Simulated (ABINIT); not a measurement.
BaPm:

```
CELL_PARAMETERS angstrom
3.96751 0.00000 0.00000
-1.98376 3.43597 0.00000
0.00000 0.00000 6.52262
ATOMIC_POSITIONS crystal
Pm 0.66667 0.33333 0.00000
Ba 0.00000 0.00000 0.50000
```

The cell comes from a database or a generator and needn't be the stable form of this composition.

Base run:

* Program: ABINIT 10.8.3 (patched build)
* Functional: PBE
* Potentials or basis: JTH PAW PBE v2.0
* Cutoff: 544 eV
* k mesh: 8 × 8 × 4
* Occupations: fermi-dirac, width 0.05 eV
* Spin: collinear spin, ferromagnetic start
* Starting moments: [4.0, 0.0] μB

Its results: band gap on the k mesh none (metal or under the smearing width); pressure 1.1 GPa; net moment 5.25 μB per cell; site moments Pm +4.65; Ba +0.00 μB.

Problem. The run is repeated on the same cell with these changes: moments at the start from [4.0, 0.0] to [7.0, 0.0]. What comes out?

Solution. Band gap on the k mesh none (metal or under the smearing width); pressure 1.0 GPa; net moment 5.36 μB per cell; site moments Pm +4.67; Ba +0.01 μB.

Caveats: this set's barium file shifts pressures by 1.5 GPa and gaps by 0.1 eV against other sets; the magnetic or orbital state may not be the lowest; spin-orbit coupling is left out, which moves the levels of the heavy elements; without U or exact exchange the f levels are misplaced, which can close gaps and shift moments and volumes.

Run times: of two timed runs behind this (PBE single point; inputs of 2 atoms), the shorter needed 4.8 min of wall time and the longer 5 min, on one thread of Arm Neoverse V2. Launch command: `abinit run.abi > log 2>&1`. The hosts were shared with other jobs, which can slow a run.
